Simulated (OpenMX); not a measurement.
This OpenMX 3.8.5 run on CdIn needs a look.

Contents of CdIn.dat:

```
System.CurrrentDirectory             ./
System.Name                          CdIn
DATA.PATH                            ./DFT_DATA13
level.of.stdout                      1
level.of.fileout                     1
Species.Number                       2
<Definition.of.Atomic.Species
  In  In7.0-s3p2d2f1         In_PBE19
  Cd  Cd7.0-s3p2d2f1         Cd_PBE13
Definition.of.Atomic.Species>

Atoms.Number                         2
Atoms.SpeciesAndCoordinates.Unit     Ang
<Atoms.SpeciesAndCoordinates
    1  In    1.5560634734    0.9027030382    0.0134599495   6.750  6.250     0.00    0.00    0.00    0.00  1  off
    2  Cd    0.0112792923   -0.0493520193    2.8349123926   6.000  6.000     0.00    0.00    0.00    0.00  0  off
Atoms.SpeciesAndCoordinates>

Atoms.UnitVectors.Unit               Ang
<Atoms.UnitVectors
     3.1401147899    0.0000000000    0.0000000000
    -1.5700573950    2.7194191789    0.0000000000
     0.0000000000    0.0000000000    5.7718479700
Atoms.UnitVectors>

scf.XcType                           GGA-PBE
scf.SpinPolarization                 nc
scf.SpinOrbit.Coupling               on
scf.Constraint.NC.Spin               on2
scf.Constraint.NC.Spin.v             0.5
scf.ElectronicTemperature            580.226
scf.energycutoff                     500.0
scf.maxIter                          100
scf.EigenvalueSolver                 band
scf.Kgrid                            8 8 4
scf.Mixing.Type                      rmm-diisk
scf.Init.Mixing.Weight               0.05
scf.Min.Mixing.Weight                0.001
scf.Max.Mixing.Weight                0.3
scf.Mixing.History                   25
scf.Mixing.StartPulay                8
scf.criterion                        1.0e-7
scf.dftD                             on
version.dftD                         2
DFTD.IntDirection                    1 1 1
MD.Type                              nomd
Voronoi.charge                       on
Energy.Decomposition                 on
Voronoi.orbital.moment               on
```

Potentials or basis: OpenMX 2013 PBE set, In7.0-s3p2d2f1, Cd7.0-s3p2d2f1, grid cutoff 500 Ry.

Command:

```console
$ openmx CdIn.dat -nt 1 > CdIn.std
```

CdIn.std:

```text
*******************************************************
 Welcome to OpenMX   Ver. 3.8.5
 Copyright (C), 2002-2014, T. Ozaki
 OpenMX comes with ABSOLUTELY NO WARRANTY.
 This is free software, and you are welcome to
 redistribute it under the constitution of the GNU-GPL.
*******************************************************

Automatic determination of Kerker_factor:   1.610978865771

<Input_std>  Your input file was normally read.
<Input_std>  The system includes 2 species and 2 atoms.

*******************************************************
                     PAO and VPS
*******************************************************

<SetPara_DFT>  PAOs of species In were normally found.
<SetPara_DFT>  PAOs of species Cd were normally found.
Could not find ./DFT_DATA13/VPS/In_PBE19.vps
```

Problem. How did it end, and where is the flaw?

Solution. The program refused the input. The input holds a flaw that was put in on purpose: potential file that does not exist (<Definition.of.Atomic.Species = ["In  In7.0-s3p2d2f1         In_PBE19", "Cd  Cd7.0-s3p2d2f1         Cd_PBE13"]).

Cost: the OpenMX run behind this (2 atoms in its input) lasted 0.06 s of wall time on one thread of Arm Neoverse N1. The host was shared with other jobs.
